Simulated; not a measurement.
**LiY3: energies, forces and stress near the listed structure**

A set of self-consistent runs on LiY3 under further strains and shifts, swapped elements, distortions that keep the symmetry, to map its energy surface near the listed cell.

Computed with an electronic-structure code (DFT PBE, scalar-relativistic, plane waves, PAW, unless a step's input says otherwise).

### 1 The system as given

The structure is cubic, space group Pm-3m (No. 221). Conventional cell: a = 4.920 Å, b = 4.920 Å, c = 4.920 Å, α = 90.00°, β = 90.00°, γ = 90.00°. Around Li (site symmetry m-3m) lie 12 Y at 3.48 Å. Y (site symmetry 4/mmm) has 4 Li at 3.48 Å and 8 Y at 3.48 Å as nearest neighbours.

Structure file:

```
CELL_PARAMETERS angstrom
4.91971 0.00000 0.00000
0.00000 4.91971 0.00000
0.00000 0.00000 4.91971
ATOMIC_POSITIONS crystal
Li 0.00000 0.00000 0.00000
Y 0.50000 0.50000 0.00000
Y 0.50000 0.00000 0.50000
Y 0.00000 0.50000 0.50000
```

The structure comes from the Materials Project (structure only).

### 2 Substitution of an element, cell strained: Y → Sc, first probe

What differs from the listed cell: Sc takes all sites of Y, and lengths are scaled by 0.948 as a first guess of the size; strain xx, yy, zz, yz, xz, xy = +0.8, +0.8, +0.8, +0.0, +0.0, +0.0 %.

input.yaml

```yaml
crystal:
  lattice:
    - [4.7026897024, 0.0, 0.0]
    - [0.0, 4.7026897024, 0.0]
    - [0.0, 0.0, 4.7026897024]
  atoms:
    - { symbol: Li, position: [0.0, 0.0, 0.0] }
    - { symbol: Sc, position: [0.5, 0.5, 0.0] }
    - { symbol: Sc, position: [0.5, 0.0, 0.5] }
    - { symbol: Sc, position: [0.0, 0.5, 0.5] }
basis:
  ecutwfc: 420
kpoints:
  mp_grid: { grid: [4, 4, 4] }
hamiltonian:
  xc: pbe
scf:
  occupations: { method: gaussian, width: 0.1 }
output:
  forces: true
  stress: true
  eigenvalues: true
```

Launch:

```console
dft run input.yaml --threads 1 --pin off --max-ram 1331MiB --backend cpu --events-out ev --progress --plain --runs-dir out
```

The program printed (excerpt; [...] marks lines left out):

```text
Warning: RAYON_NUM_THREADS=1 ignored (pool sized by the plan → 1); use --threads N
[...]
Pseudopotentials: kind: paw
Pseudopotential: Li, paw, valence charge 3, recommended cutoff 420 eV (normal), Li.paw
Pseudopotential: Sc, paw, valence charge 11, recommended cutoff 420 eV (normal), Sc.paw
Functional definition: PBE
[...]
Crystal: 4 atoms, lattice volume = 104.001 Å³
Basis set: ecut = 420 eV, 2007 PW (Γ), exchange–correlation on 64×64×64 points (8 copies of the dense FFT grid, shifted against one another)
Bands: 22, of which v1, the nominal top of the filled ones, is band 18 counted from 1 (17 counted from 0)
Symmetry: 48 space group operations
Space group: Pm-3m (ITA 221), of the structure as read, at distance tolerance 4.7e-5 Å
k-points: 10 of 64
[...]
SCF iter   1: F=—  HF=-6611.148994 eV  |F-HF|=—  |Δ(HF+E_count)|=         —  Δρ=2.31e-3  dr2=5.95e-3  ethr=1.77e-3  ⟨swp⟩=4.1  Hψ=870  notcnv=0
[...]
SCF iter   7: F=-6611.148379 eV  HF=-6611.148379 eV  |F-HF|=1.97e-9  |Δ(HF+E_count)|=   1.21e-8  Δρ=2.57e-6  dr2=6.79e-9  ethr=2.78e-10  ⟨swp⟩=4.0  Hψ=691  notcnv=0
[...]
SCF converged after 7 iterations
Free energy (F): -6611.148379 eV
[...]
E sigma→0 (E₀):  -6611.119630 eV
Entropy (-TS):   -0.057498 eV (-14.374 meV/atom)
Fermi energy:    6.595831 eV
[...]
--- Forces (eV/Å), atoms counted from 1 ---
  atom   1  Li    -0.00000000    -0.00000000    -0.00000000
  atom   2  Sc     0.00000000     0.00000000    -0.00000000
  atom   3  Sc     0.00000000    -0.00000000    -0.00000000
  atom   4  Sc     0.00000000     0.00000000     0.00000000
[...]
--- Stress (GPa, compression-positive) ---
       -3.626919       0.000000       0.000000
        0.000000      -3.626919      -0.000000
        0.000000       0.000000      -3.626919
  P = ⅓ Tr σ = -3.6269 GPa (-36.269 kbar)
--- Band table (eV; the first three rows and the last of 10) ---
  k-point 0: bands = ["-43.3219", "-43.2763", "-43.2763", "-38.8463", "-22.0136", "-22.0136", "-22.0136", "-21.8953", "-21.8953", "-21.8953", "-21.7951", "-21.7951", "-21.7951", "1.8978", "5.1731", "6.0962", "6.0962", "6.4603", "6.4603", "6.4603", "8.1756", "8.1756"]
[...]
```

Wall time 1.3 s (1 thread of an x86-64 CPU, shared host); peak memory 0.4 GiB.

### 3 One element swapped, cell strained: Y → Sc

Edit input.yaml of step 2 so:

```diff
@@ -13,3 +13,3 @@
 kpoints:
-  mp_grid: { grid: [4, 4, 4] }
+  mp_grid: { grid: [10, 10, 10] }
 hamiltonian:
```

Launch:

```console
dft run input.yaml --threads 1 --pin off --max-ram 1331MiB --backend cpu --events-out ev --progress --plain --runs-dir out
```

The program printed (excerpt; [...] marks lines left out):

```text
Warning: RAYON_NUM_THREADS=1 ignored (pool sized by the plan → 1); use --threads N
[...]
[... 4 set-up lines as earlier in the session ...]
[...]
Crystal: 4 atoms, lattice volume = 104.001 Å³
Basis set: ecut = 420 eV, 2007 PW (Γ), exchange–correlation on 64×64×64 points (8 copies of the dense FFT grid, shifted against one another)
Bands: 22, of which v1, the nominal top of the filled ones, is band 18 counted from 1 (17 counted from 0)
[... 2 set-up lines as earlier in the session ...]
k-points: 56 of 1000
[...]
SCF iter   1: F=—  HF=-6611.123492 eV  |F-HF|=—  |Δ(HF+E_count)|=         —  Δρ=2.04e-3  dr2=6.15e-3  ethr=1.77e-3  ⟨swp⟩=4.1  Hψ=4951  notcnv=0
[...]
SCF iter   6: F=-6611.122613 eV  HF=-6611.122613 eV  |F-HF|=3.31e-8  |Δ(HF+E_count)|=   2.74e-7  Δρ=8.52e-6  dr2=9.53e-8  ethr=2.78e-10  ⟨swp⟩=3.1  Hψ=4272  notcnv=0
[...]
SCF converged after 6 iterations
Free energy (F): -6611.122613 eV
[...]
E sigma→0 (E₀):  -6611.092513 eV
Entropy (-TS):   -0.060201 eV (-15.050 meV/atom)
Fermi energy:    6.595309 eV
[...]
--- Forces (eV/Å), atoms counted from 1 ---
  atom   1  Li    -0.00000000     0.00000000    -0.00000000
  atom   2  Sc     0.00000000     0.00000000    -0.00000000
  atom   3  Sc     0.00000000    -0.00000000     0.00000000
  atom   4  Sc     0.00000000     0.00000000     0.00000000
[...]
--- Stress (GPa, compression-positive) ---
       -3.611937       0.000000       0.000000
       -0.000000      -3.611937      -0.000000
        0.000000       0.000000      -3.611937
  P = ⅓ Tr σ = -3.6119 GPa (-36.119 kbar)
--- Band table (eV; the first three rows and the last of 56) ---
[... band rows left out ...]
[...]
```

Run time: 5.2 s. Hardware: 1 thread of an x86-64 CPU, shared host; peak memory 0.47 GiB.

### 4 A change within the space group

The change: strain xx, yy, zz, yz, xz, xy = +2.4, +2.4, +2.4, +0.0, +0.0, +0.0 %.

input.yaml

```yaml
crystal:
  lattice:
    - [5.0401906244, 0.0, 0.0]
    - [0.0, 5.0401906244, 0.0]
    - [0.0, 0.0, 5.0401906244]
  atoms:
    - { symbol: Li, position: [0.0, 0.0, 0.0] }
    - { symbol: "Y", position: [0.5, 0.5, 0.0] }
    - { symbol: "Y", position: [0.5, 0.0, 0.5] }
    - { symbol: "Y", position: [0.0, 0.5, 0.5] }
basis:
  ecutwfc: 420
kpoints:
  mp_grid: { grid: [8, 8, 8] }
hamiltonian:
  xc: pbe
scf:
  occupations: { method: gaussian, width: 0.1 }
output:
  forces: true
  stress: true
  eigenvalues: true
```

Launch:

```console
dft run input.yaml --threads 1 --pin off --max-ram 1331MiB --backend cpu --events-out ev --progress --plain --runs-dir out
```

The program printed (excerpt; [...] marks lines left out):

```text
Warning: RAYON_NUM_THREADS=1 ignored (pool sized by the plan → 1); use --threads N
[...]
[... 2 set-up lines as earlier in the session ...]
Pseudopotential: Y, paw, valence charge 11, recommended cutoff 420 eV (normal), Y.paw
[... 1 set-up line as earlier in the session ...]
[...]
Crystal: 4 atoms, lattice volume = 128.039 Å³
Basis set: ecut = 420 eV, 2517 PW (Γ), exchange–correlation on 72×72×72 points (8 copies of the dense FFT grid, shifted against one another)
Bands: 22, of which v1, the nominal top of the filled ones, is band 18 counted from 1 (17 counted from 0)
[... 1 set-up line as earlier in the session ...]
Space group: Pm-3m (ITA 221), of the structure as read, at distance tolerance 5.0e-5 Å
k-points: 35 of 512
[...]
SCF iter   1: F=—  HF=-11749.865694 eV  |F-HF|=—  |Δ(HF+E_count)|=         —  Δρ=2.62e-3  dr2=2.02e-2  ethr=1.77e-3  ⟨swp⟩=4.4  Hψ=3314  notcnv=0
[...]
SCF iter   6: F=-11749.862308 eV  HF=-11749.862308 eV  |F-HF|=5.29e-10  |Δ(HF+E_count)|=   1.14e-7  Δρ=4.89e-6  dr2=3.91e-8  ethr=2.78e-10  ⟨swp⟩=2.8  Hψ=3260  notcnv=0
[...]
SCF converged after 6 iterations
Free energy (F): -11749.862308 eV
[...]
E sigma→0 (E₀):  -11749.839969 eV
Entropy (-TS):   -0.044679 eV (-11.170 meV/atom)
Fermi energy:    7.215954 eV
[...]
--- Forces (eV/Å), atoms counted from 1 ---
  atom   1  Li    -0.00000000     0.00000000     0.00000000
  atom   2  Y     -0.00000000    -0.00000000     0.00000000
  atom   3  Y     -0.00000000    -0.00000000    -0.00000000
  atom   4  Y      0.00000000     0.00000000     0.00000000
[...]
--- Stress (GPa, compression-positive) ---
       -2.061119       0.000000       0.000000
        0.000000      -2.061119       0.000000
        0.000000       0.000000      -2.061119
  P = ⅓ Tr σ = -2.0611 GPa (-20.611 kbar)
--- Band table (eV; the first three rows and the last of 35) ---
[... band rows left out ...]
[...]
```

Run time: 4 s. Hardware: 1 thread of an x86-64 CPU, shared host; peak memory 0.45 GiB.

### 5 A distortion that keeps the symmetry

The change: strain xx, yy, zz, yz, xz, xy = -1.2, -1.2, -1.2, +0.0, +0.0, +0.0 %.

Edit input.yaml of step 4 so:

```diff
@@ -2,5 +2,5 @@
   lattice:
-    - [5.0401906244, 0.0, 0.0]
-    - [0.0, 5.0401906244, 0.0]
-    - [0.0, 0.0, 5.0401906244]
+    - [4.8593913922, 0.0, 0.0]
+    - [0.0, 4.8593913922, 0.0]
+    - [0.0, 0.0, 4.8593913922]
   atoms:
```

Launch:

```console
dft run input.yaml --threads 1 --pin off --max-ram 1331MiB --backend cpu --events-out ev --progress --plain --runs-dir out
```

The program printed (excerpt; [...] marks lines left out):

```text
Warning: RAYON_NUM_THREADS=1 ignored (pool sized by the plan → 1); use --threads N
[...]
[... 4 set-up lines as earlier in the session ...]
[...]
Crystal: 4 atoms, lattice volume = 114.748 Å³
Basis set: ecut = 420 eV, 2205 PW (Γ), exchange–correlation on 72×72×72 points (8 copies of the dense FFT grid, shifted against one another)
Bands: 22, of which v1, the nominal top of the filled ones, is band 18 counted from 1 (17 counted from 0)
[... 1 set-up line as earlier in the session ...]
Space group: Pm-3m (ITA 221), of the structure as read, at distance tolerance 4.9e-5 Å
k-points: 35 of 512
[...]
SCF iter   1: F=—  HF=-11749.910684 eV  |F-HF|=—  |Δ(HF+E_count)|=         —  Δρ=2.47e-3  dr2=1.56e-2  ethr=1.77e-3  ⟨swp⟩=4.4  Hψ=3251  notcnv=0
[...]
SCF iter   6: F=-11749.907386 eV  HF=-11749.907386 eV  |F-HF|=1.67e-10  |Δ(HF+E_count)|=   6.62e-8  Δρ=3.99e-6  dr2=2.05e-8  ethr=2.78e-10  ⟨swp⟩=2.6  Hψ=3140  notcnv=0
[...]
SCF converged after 6 iterations
Free energy (F): -11749.907386 eV
[...]
E sigma→0 (E₀):  -11749.888069 eV
Entropy (-TS):   -0.038634 eV (-9.659 meV/atom)
Fermi energy:    8.252886 eV
[...]
--- Forces (eV/Å), atoms counted from 1 ---
  atom   1  Li    -0.00000000    -0.00000000     0.00000000
  atom   2  Y      0.00000000     0.00000000     0.00000000
  atom   3  Y      0.00000000    -0.00000000    -0.00000000
  atom   4  Y      0.00000000     0.00000000     0.00000000
[...]
--- Stress (GPa, compression-positive) ---
        1.234014       0.000000       0.000000
        0.000000       1.234014       0.000000
        0.000000       0.000000       1.234014
  P = ⅓ Tr σ = 1.2340 GPa (12.340 kbar)
--- Band table (eV; the first three rows and the last of 35) ---
[... band rows left out ...]
[...]
```

Run time: 3.7 s. Hardware: 1 thread of an x86-64 CPU, shared host; peak memory 0.44 GiB.

### 6 All points side by side

| step | case | energy (meV/atom) | pressure (GPa) | largest force (eV/Å) | gap on the mesh (eV) |
| --- | --- | --- | --- | --- | --- |
| 3 | one element swapped, cell strained: Y → Sc | n/a | -3.6 | 0.00 | 0.00 |
| 4 | a change within the space group | +0.0 | -2.1 | 0.00 | 0.00 |
| 5 | a distortion that keeps the symmetry | -12.0 | 1.2 | 0.00 | 0.00 |

Energies are counted from step 4, with the smearing taken to zero. Other atoms or functionals have another zero of energy (n/a). A gap of 0.00 means none on the mesh at this level.

What this shows: The distorted cells of the listed formula and level show no gap on the mesh.
